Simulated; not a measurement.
# C5H6O2: one molecule under many settings

How do the results and run time of C5H6O2 respond when the settings are drawn wide?

Method: the settings change from run to run; program: unnamed code, Gaussian basis.

## Step 1: The molecule

The geometry comes from an earlier relaxation with PBE0-D4 in a triple-zeta def2 set; it is a stationary point, not always the lowest conformer.

13 atoms, charge 0, spin multiplicity 1.

Atoms are counted from 1 here; the program's logs count them from 0.

Bond lengths: C1–C2 1.324 Å, C1–H8 1.084 Å, C1–H9 1.084 Å, C2–C3 1.493 Å, C2–C6 1.490 Å, C3–C4 1.530 Å, C3–H10 1.094 Å, C3–H11 1.090 Å, C4–O5 1.429 Å, C4–H12 1.094 Å, C4–H13 1.089 Å, O5–C6 1.353 Å, C6–O7 1.194 Å. Angles: C2–C1–H8 122.3°, C2–C1–H9 119.4°, H8–C1–H9 118.3°, C1–C2–C3 130.9°, C1–C2–C6 121.8°, C3–C2–C6 107.3°, C2–C3–C4 102.0°, C2–C3–H10 110.2°, C2–C3–H11 113.7°, C4–C3–H10 110.4°, C4–C3–H11 112.6°, H10–C3–H11 107.9°, C3–C4–O5 106.5°, C3–C4–H12 111.8°, C3–C4–H13 113.6°, O5–C4–H12 108.2°, O5–C4–H13 107.7°, H12–C4–H13 108.8° and more.

## Step 2: wPBEh/def2-mTZVPP

Set apart from the defaults: a grid of angular degree 11.

in.yaml

```yaml
crystal:
  periodic: [false, false, false]
  atoms:
    - {symbol: C, position_ang: [-1.732291, -0.503149, 0.885539]}
    - {symbol: C, position_ang: [-0.616275, -0.055556, 0.330723]}
    - {symbol: C, position_ang: [0.784121, -0.568626, 0.398927]}
    - {symbol: C, position_ang: [1.432512, 0.116523, -0.805163]}
    - {symbol: O, position_ang: [0.621564, 1.252801, -1.111553]}
    - {symbol: C, position_ang: [-0.603787, 1.147414, -0.548002]}
    - {symbol: O, position_ang: [-1.480667, 1.929720, -0.760468]}
    - {symbol: H, position_ang: [-1.752619, -1.386291, 1.513397]}
    - {symbol: H, position_ang: [-2.662193, 0.026699, 0.712028]}
    - {symbol: H, position_ang: [1.261130, -0.241126, 1.327814]}
    - {symbol: H, position_ang: [0.855234, -1.655495, 0.351188]}
    - {symbol: H, position_ang: [1.449696, -0.536359, -1.682234]}
    - {symbol: H, position_ang: [2.443586, 0.473467, -0.612197]}
basis:
  gaussian: {orbitals: def2-mTZVPP, final_grid: {core_spheres: 5, valence_spheres: 4, degree: 11}}
hamiltonian: {xc: {name: wPBEh}}
```

Run with:

```bash
$ dft run in.yaml --threads 4 --pin off --events-out ev --progress --plain --max-ram 11315MiB
```

Output:

```text
Functional definition: wPBEh
  name "wPBEh"
  cite "Heyd, Scuseria & Ernzerhof, J. Chem. Phys. 118, 8207 (2003) doi:10.1063/1.1564060"
  cite "Krukau, Vydrov, Izmaylov & Scuseria, J. Chem. Phys. 125, 224106 (2006) doi:10.1063/1.2404663"
  cite "Heyd & Scuseria, J. Chem. Phys. 120, 7274 (2004) doi:10.1063/1.1668634"
  cite "Ernzerhof & Perdew, J. Chem. Phys. 109, 3313 (1998) doi:10.1063/1.476928"
  cite "Perdew, Burke & Ernzerhof, Phys. Rev. Lett. 77, 3865 (1996) doi:10.1103/PhysRevLett.77.3865"
  parent pbe
  parameter a = 0.25
  parameter omega = 0.11/bohr
  exchange = wpbe_x - a*pbe_x_sr(omega) + a*exact_x_sr(omega)
  correlation = pbe_c
1570 factors; their error is unknown
121 factors; integrals over basis functions are off by at most 2.3e-7 eV
mean field evaluation 1: about -9360.6854 eV, gradient 6.7e1 eV
mean field evaluation 2: about -9355.3994 eV, gradient 8.5e1 eV
mean field evaluation 4: about -9369.8202 eV, gradient 5.3e0 eV
mean field evaluation 8: about -9369.9025 eV, gradient 9.9e-1 eV
mean field evaluation 16: about -9369.9049 eV, gradient 3.4e-4 eV
mean field -9369.90488921 eV, -344.3376535288 hartree, gradient 3.7e-5 eV, S^2 0.000000; 0 other end points of the search recorded, 0 dependent functions left out
reference -9369.90492688 eV, -344.3376549133 hartree; 26, 26 occupied and 147, 147 virtual orbitals, 1570 factors
Total energy: -9369.90492688 eV, -344.3376549133 hartree
```

Wall time 1.2 s (4 threads of Arm Neoverse V2, shared host); peak memory 0.34 GiB.

## Step 3: wB97X/6-31++G**

This run has density fitting with def2-universal-jkfit, a point charge of 2.00 e beside it, high accuracy.

Changes to in.yaml since step 2:

```diff
@@ -17,3 +17,4 @@
 basis:
-  gaussian: {orbitals: def2-mTZVPP, final_grid: {core_spheres: 5, valence_spheres: 4, degree: 11}}
-hamiltonian: {xc: {name: wPBEh}}
+  gaussian: {orbitals: "6-31++G**", fitting: {mean_field: def2-universal-jkfit}, point_charges: [{charge: 2.00, position_ang: [7.232, -0.778, 0.208]}]}
+hamiltonian: {xc: {name: wB97X}}
+accuracy: high
```

Launched as before.

Output, shortened:

```text
Functional definition: wB97X
  name "wB97X"
  cite "Chai & Head-Gordon, J. Chem. Phys. 128, 084106 (2008) doi:10.1063/1.2834918"
  cite "Becke, J. Chem. Phys. 107, 8554 (1997) doi:10.1063/1.475007"
[...]
  # The coefficients of nought are those of the uniform gas.
[...]
      + exact_x_lr(omega)
[...]
      + integral(e_c_pw_opposite_spin*poly(b97_u_opposite, 1, cos1, cos2, cos3, cos4))
637 factors; integrals over basis functions are off by at most 2.0e-1 eV
637 factors; integrals over basis functions are off by at most 1.9e-5 eV
[...]
mean field -9374.36355877 eV, -344.5015066129 hartree, gradient 9.3e-8 eV, S^2 0.000000; 0 other end points of the search recorded, 0 dependent functions left out
reference -9374.36355156 eV, -344.5015063480 hartree; 26, 26 occupied and 143, 143 virtual orbitals, 637 factors
Total energy: -9374.36355156 eV, -344.5015063480 hartree
```

Wall time 14 s (4 threads of Arm Neoverse V2, shared host); peak memory 0.74 GiB.

## Step 4: SPW92/cc-pVTZ

Options: multiplicity 3, the search for lower states set to off.

Changes to in.yaml since step 3:

```diff
@@ -17,4 +17,5 @@
 basis:
-  gaussian: {orbitals: "6-31++G**", fitting: {mean_field: def2-universal-jkfit}, point_charges: [{charge: 2.00, position_ang: [7.232, -0.778, 0.208]}]}
-hamiltonian: {xc: {name: wB97X}}
-accuracy: high
+  gaussian: {orbitals: cc-pVTZ}
+magnetization: {spin_polarized: true, initial_magnetization: 2}
+hamiltonian: {xc: {name: SPW92}}
+scf: {lower_state_search: off}
```

Launched as before.

Output, shortened:

```text
Functional definition: SPW92
  name "SPW92"
  cite "Dirac, Proc. Camb. Phil. Soc. 26, 376 (1930) doi:10.1017/S0305004100016108"
  cite "Slater, Phys. Rev. 81, 385 (1951) doi:10.1103/PhysRev.81.385"
  cite "Perdew & Wang, Phys. Rev. B 45, 13244 (1992) doi:10.1103/PhysRevB.45.13244"
[...]
1514 factors; their error is unknown
[...]
mean field -9298.37174710 eV, -341.7088590433 hartree, gradient 3.7e-6 eV, S^2 2.002705; 0 other end points of the search recorded, 0 dependent functions left out
reference -9298.37178238 eV, -341.7088603398 hartree; 27, 25 occupied and 267, 269 virtual orbitals, 1514 factors
Total energy: -9298.37178238 eV, -341.7088603398 hartree
Checks for a lower state left out: stability, starts, cluster_reference, orbital_swaps, neighbouring_geometries, increment
```

It took 2.4 s on 4 threads of Arm Neoverse V2, shared host; peak memory 0.47 GiB.

⟨S²⟩ 2.003.

## Step 5: revPBE0/pcseg-2

Set apart from the defaults: coordinates scaled by 0.92, D3(BJ) with three-body dispersion.

in.yaml

```yaml
crystal:
  periodic: [false, false, false]
  atoms:
    - {symbol: C, position_ang: [-1.593708, -0.462897, 0.814696]}
    - {symbol: C, position_ang: [-0.566973, -0.051112, 0.304265]}
    - {symbol: C, position_ang: [0.721391, -0.523136, 0.367012]}
    - {symbol: C, position_ang: [1.317911, 0.107201, -0.740750]}
    - {symbol: O, position_ang: [0.571839, 1.152577, -1.022629]}
    - {symbol: C, position_ang: [-0.555484, 1.055620, -0.504162]}
    - {symbol: O, position_ang: [-1.362213, 1.775342, -0.699630]}
    - {symbol: H, position_ang: [-1.612410, -1.275387, 1.392326]}
    - {symbol: H, position_ang: [-2.449218, 0.024563, 0.655066]}
    - {symbol: H, position_ang: [1.160240, -0.221836, 1.221589]}
    - {symbol: H, position_ang: [0.786815, -1.523056, 0.323093]}
    - {symbol: H, position_ang: [1.333720, -0.493451, -1.547655]}
    - {symbol: H, position_ang: [2.248099, 0.435589, -0.563221]}
basis:
  gaussian: {orbitals: pcseg-2}
hamiltonian: {xc: {name: revPBE0}, dispersion: d3bjatm}
```

Same command.

Output:

```text
Functional definition: revPBE0
  name "revPBE0"
  cite "Zhang & Yang, Phys. Rev. Lett. 80, 890 (1998) doi:10.1103/PhysRevLett.80.890"
  cite "Adamo & Barone, J. Chem. Phys. 110, 6158 (1999) doi:10.1063/1.478522"
  cite "Perdew, Burke & Ernzerhof, Phys. Rev. Lett. 77, 3865 (1996) doi:10.1103/PhysRevLett.77.3865"
  parameter a = 0.25
  parameter kappa = 1.245
  parameter beta = 0.06672455060314922
  exchange = (1 - a)*pbe_x(kappa = kappa, mu = beta*pi^2/3) + a*exact_x
  correlation = pbe_c(beta = beta)
1420 factors; their error is unknown
mean field evaluation 1: about -9359.9783 eV, gradient 7.7e1 eV
mean field evaluation 2: about -9359.2675 eV, gradient 7.8e1 eV
mean field evaluation 4: about -9371.8406 eV, gradient 5.4e0 eV
mean field evaluation 8: about -9371.9033 eV, gradient 6.0e-1 eV
mean field evaluation 16: about -9371.9038 eV, gradient 3.6e-5 eV
mean field -9371.90375518 eV, -344.4111104982 hartree, gradient 3.6e-5 eV, S^2 0.000000; 0 other end points of the search recorded, 0 dependent functions left out
reference -9371.90380168 eV, -344.4111122073 hartree; 26, 26 occupied and 268, 268 virtual orbitals, 1420 factors
Total energy: -9372.59114831 eV, -344.4363717300 hartree
```

Wall time 3.1 s (4 threads of Arm Neoverse V2, shared host); peak memory 0.63 GiB.

## Step 6: B2GP-PLYP/6-31++G**

Set apart from the defaults: charge -1, multiplicity 2, high accuracy, the search for lower states set to off.

in.yaml

```yaml
crystal:
  periodic: [false, false, false]
  atoms:
    - {symbol: C, position_ang: [-1.732291, -0.503149, 0.885539]}
    - {symbol: C, position_ang: [-0.616275, -0.055556, 0.330723]}
    - {symbol: C, position_ang: [0.784121, -0.568626, 0.398927]}
    - {symbol: C, position_ang: [1.432512, 0.116523, -0.805163]}
    - {symbol: O, position_ang: [0.621564, 1.252801, -1.111553]}
    - {symbol: C, position_ang: [-0.603787, 1.147414, -0.548002]}
    - {symbol: O, position_ang: [-1.480667, 1.929720, -0.760468]}
    - {symbol: H, position_ang: [-1.752619, -1.386291, 1.513397]}
    - {symbol: H, position_ang: [-2.662193, 0.026699, 0.712028]}
    - {symbol: H, position_ang: [1.261130, -0.241126, 1.327814]}
    - {symbol: H, position_ang: [0.855234, -1.655495, 0.351188]}
    - {symbol: H, position_ang: [1.449696, -0.536359, -1.682234]}
    - {symbol: H, position_ang: [2.443586, 0.473467, -0.612197]}
basis:
  gaussian: {orbitals: "6-31++G**"}
total_charge: -1
magnetization: {spin_polarized: true, initial_magnetization: 1}
hamiltonian: {xc: {name: B2GP-PLYP}}
accuracy: high
scf: {lower_state_search: off}
```

Launched as before.

Output, shortened:

```text
Functional definition: B2GP-PLYP
  name "B2GP-PLYP"
  cite "Karton, Tarnopolsky, Lamère, Schatz & Martin, J. Phys. Chem. A 112, 12868 (2008) doi:10.1021/jp801805p"
  cite "Becke, Phys. Rev. A 38, 3098 (1988) doi:10.1103/PhysRevA.38.3098"
  cite "Lee, Yang & Parr, Phys. Rev. B 37, 785 (1988) doi:10.1103/PhysRevB.37.785"
[...]
3647 factors; integrals over basis functions are off by at most 3.5e-9 eV
[...]
mean field -9352.91563270 eV, -343.7133098678 hartree, gradient 3.9e-8 eV, S^2 0.758603; 0 other end points of the search recorded, 0 dependent functions left out
7 core orbitals not correlated: weight in the atoms' cores, before any rotation towards them, 1.000 or more for the frozen orbitals, at most 0.000 for the correlated occupied ones
reference -9352.91565122 eV, -343.7133105484 hartree; 20, 19 occupied and 142, 143 virtual orbitals, 3647 factors
second order -33.20538467 eV of doubles, -0.00000000 eV of singles
Total energy: -9364.86958970 eV, -344.1526096850 hartree
Checks for a lower state left out: stability, starts, cluster_reference, orbital_swaps, neighbouring_geometries, increment
```

It took 20 s on 4 threads of Arm Neoverse V2, shared host; peak memory 1 GiB.

⟨S²⟩ 0.759.

## Step 7: RPBE/6-31G*

This run has D3(BJ) with three-body dispersion.

Changes to in.yaml since step 6:

```diff
@@ -17,7 +17,4 @@
 basis:
-  gaussian: {orbitals: "6-31++G**"}
-total_charge: -1
-magnetization: {spin_polarized: true, initial_magnetization: 1}
-hamiltonian: {xc: {name: B2GP-PLYP}}
-accuracy: high
-scf: {lower_state_search: off}
+  gaussian: {orbitals: "6-31G*"}
+hamiltonian: {xc: {name: RPBE}, dispersion: d3bjatm}
+output: {forces: true}
```

Launched as before.

Output, shortened:

```text
Functional definition: RPBE
  name "RPBE"
  cite "Hammer, Hansen & Nørskov, Phys. Rev. B 59, 7413 (1999) doi:10.1103/PhysRevB.59.7413"
  cite "Perdew, Burke & Ernzerhof, Phys. Rev. Lett. 77, 3865 (1996) doi:10.1103/PhysRevLett.77.3865"
[...]
1353 factors; their error is unknown
[...]
mean field -9376.56422364 eV, -344.5823795553 hartree, gradient 5.0e-5 eV, S^2 0.000000; 0 other end points of the search recorded, 0 dependent functions left out
[...]
reference -9376.56424446 eV, -344.5823803202 hartree; 26, 26 occupied and 91, 91 virtual orbitals, 1353 factors
Total energy: -9378.03888092 eV, -344.6365722108 hartree
Atom 0 at    -1.732291    -0.503149     0.885539 Å, force    -0.629117    -0.289148     0.346748 eV/Å
Atom 1 at    -0.616275    -0.055556     0.330723 Å, force     0.533367     0.147033    -0.247803 eV/Å
[...]
Atom 3 at     1.432512     0.116523    -0.805163 Å, force     0.274294    -0.229474    -0.001460 eV/Å
Atom 4 at     0.621564     1.252801    -1.111553 Å, force     0.815217     0.732150    -0.756155 eV/Å
Atom 5 at    -0.603787     1.147414    -0.548002 Å, force     0.517812    -1.158587     0.648510 eV/Å
Atom 6 at    -1.480667     1.929720    -0.760468 Å, force    -1.735446     1.506985    -0.399496 eV/Å
Atom 7 at    -1.752619    -1.386291     1.513397 Å, force    -0.042297    -0.303262     0.226117 eV/Å
Atom 8 at    -2.662193     0.026699     0.712028 Å, force    -0.321945     0.167697    -0.048318 eV/Å
Atom 9 at     1.261130    -0.241126     1.327814 Å, force     0.164552     0.097808     0.304274 eV/Å
Atom 10 at     0.855234    -1.655495     0.351188 Å, force     0.038959    -0.368850     0.000720 eV/Å
Atom 11 at     1.449696    -0.536359    -1.682234 Å, force     0.009351    -0.232309    -0.290418 eV/Å
Atom 12 at     2.443586     0.473467    -0.612197 Å, force     0.358917     0.108956     0.055626 eV/Å
Dipole moment:     0.447948    -0.709261     0.310030 e Å
```

Wall time 1.2 s (4 threads of Arm Neoverse V2, shared host).

Largest force 2.333 eV/Å, dipole 4.30 D.

## Step 8: PBE0-DH/def2-SVPD

Set apart from the defaults: high accuracy.

Changes to in.yaml since step 7:

```diff
@@ -17,4 +17,5 @@
 basis:
-  gaussian: {orbitals: "6-31G*"}
-hamiltonian: {xc: {name: RPBE}, dispersion: d3bjatm}
+  gaussian: {orbitals: def2-SVPD}
+hamiltonian: {xc: {name: PBE0-DH}}
+accuracy: high
 output: {forces: true}
```

Same command.

Output, shortened:

```text
Functional definition: PBE0-DH
  name "PBE0-DH"
  cite "Brémond & Adamo, J. Chem. Phys. 135, 024106 (2011) doi:10.1063/1.3604569"
  cite "Perdew, Burke & Ernzerhof, Phys. Rev. Lett. 77, 3865 (1996) doi:10.1103/PhysRevLett.77.3865"
[...]
3907 factors; integrals over basis functions are off by at most 3.1e-9 eV
[...]
mean field -9354.31402407 eV, -343.7646998029 hartree, gradient 8.4e-8 eV, S^2 0.000000; 0 other end points of the search recorded, 0 dependent functions left out
7 core orbitals not correlated: weight in the atoms' cores, before any rotation towards them, 1.000 or more for the frozen orbitals, at most 0.000 for the correlated occupied ones
reference -9354.31402640 eV, -343.7646998885 hartree; 19, 19 occupied and 168, 168 virtual orbitals, 3907 factors
second order -35.94696880 eV of doubles, -0.00000000 eV of singles
[...]
Atom 3 at     1.432512     0.116523    -0.805163 Å, force    -0.140323     0.130258     0.011369 eV/Å
Atom 4 at     0.621564     1.252801    -1.111553 Å, force    -0.121754    -0.260962     0.215206 eV/Å
Atom 5 at    -0.603787     1.147414    -0.548002 Å, force     0.178841     0.180456    -0.183978 eV/Å
Atom 6 at    -1.480667     1.929720    -0.760468 Å, force    -0.003129    -0.050833     0.033371 eV/Å
Atom 7 at    -1.752619    -1.386291     1.513397 Å, force     0.014935    -0.118151     0.084367 eV/Å
Atom 8 at    -2.662193     0.026699     0.712028 Å, force    -0.129987     0.081219    -0.033150 eV/Å
Atom 9 at     1.261130    -0.241126     1.327814 Å, force     0.044054     0.036404     0.097718 eV/Å
Atom 10 at     0.855234    -1.655495     0.351188 Å, force    -0.001364    -0.123069    -0.012165 eV/Å
Atom 11 at     1.449696    -0.536359    -1.682234 Å, force    -0.000665    -0.045172    -0.085638 eV/Å
Atom 12 at     2.443586     0.473467    -0.612197 Å, force     0.092401     0.040304     0.009578 eV/Å
Dipole moment:     0.480218    -0.823686     0.371347 e Å
```

Wall time 33 s (4 threads of Arm Neoverse V2, shared host); peak memory 1.3 GiB.

Largest force 0.359 eV/Å, dipole 4.91 D.

## Step 9: wPBEh/x2c-TZVPPall

Options: charge -1, multiplicity 2, a point charge of 0.50 e beside it, the search for lower states set to off.

Changes to in.yaml since step 8:

```diff
@@ -17,5 +17,6 @@
 basis:
-  gaussian: {orbitals: def2-SVPD}
-hamiltonian: {xc: {name: PBE0-DH}}
-accuracy: high
-output: {forces: true}
+  gaussian: {orbitals: x2c-TZVPPall, point_charges: [{charge: 0.50, position_ang: [6.232, 0.259, -0.849]}]}
+total_charge: -1
+magnetization: {spin_polarized: true, initial_magnetization: 1}
+hamiltonian: {xc: {name: wPBEh}}
+scf: {lower_state_search: off}
```

Launched as before.

Output, shortened:

```text
Functional definition: wPBEh
  name "wPBEh"
  cite "Heyd, Scuseria & Ernzerhof, J. Chem. Phys. 118, 8207 (2003) doi:10.1063/1.1564060"
  cite "Krukau, Vydrov, Izmaylov & Scuseria, J. Chem. Phys. 125, 224106 (2006) doi:10.1063/1.2404663"
  cite "Heyd & Scuseria, J. Chem. Phys. 120, 7274 (2004) doi:10.1063/1.1668634"
  cite "Ernzerhof & Perdew, J. Chem. Phys. 109, 3313 (1998) doi:10.1063/1.476928"
  cite "Perdew, Burke & Ernzerhof, Phys. Rev. Lett. 77, 3865 (1996) doi:10.1103/PhysRevLett.77.3865"
  parent pbe
[...]
1556 factors; their error is unknown
121 factors; integrals over basis functions are off by at most 2.9e-7 eV
[...]
mean field -9375.82202300 eV, -344.5551041848 hartree, gradient 8.0e-6 eV, S^2 0.755515; 0 other end points of the search recorded, 0 dependent functions left out
reference -9375.82206481 eV, -344.5551057212 hartree; 27, 26 occupied and 274, 275 virtual orbitals, 1556 factors
Total energy: -9375.82206481 eV, -344.5551057212 hartree
Relativity: scalar
Checks for a lower state left out: stability, starts, cluster_reference, orbital_swaps, neighbouring_geometries, increment
```

Wall time 7.5 s (4 threads of Arm Neoverse V2, shared host); peak memory 1.1 GiB.

⟨S²⟩ 0.756.

## Step 10: All runs side by side

```
              level  charge  multiplicity               geometry  functions  energy (eV)   time
  wPBEh/def2-mTZVPP       0             1                relaxed        173    -9369.905  1.2 s
    wB97X/6-31++G**       0             1  relaxed, point charge        169    -9374.364   14 s
      SPW92/cc-pVTZ       0             3                relaxed        294    -9298.372  2.4 s
    revPBE0/pcseg-2       0             1                 scaled        294    -9372.591  3.1 s
B2GP-PLYP/6-31++G**      -1             2                relaxed        169    -9364.870   20 s
        RPBE/6-31G*       0             1                relaxed        117    -9378.039  1.2 s
  PBE0-DH/def2-SVPD       0             1                relaxed        194    -9358.807   33 s
 wPBEh/x2c-TZVPPall      -1             2  relaxed, point charge        301    -9375.822  7.5 s
```

## Step 11: Summary of results

| quantity | value |
| --- | --- |
| runs | 8 |
| quickest | RPBE/6-31G*, 1.2 s |
| slowest | PBE0-DH/def2-SVPD, 33 s |
| spread of total energies, same state and geometry | 19.2 eV |
| dipole, same state and geometry | 4.30 to 4.91 D |

What this shows: Run time spans a factor of 28, from RPBE/6-31G* to PBE0-DH/def2-SVPD. The jobs differ in tasks and options as well as level. Total energies at one charge and spin differ by 19 eV between levels, so only differences within one level mean anything. At the PBE0-D4/def2-TZVP geometry and in the same state, the sound runs without point charges leave forces up to 2.33 eV/Å (RPBE/6-31G*).
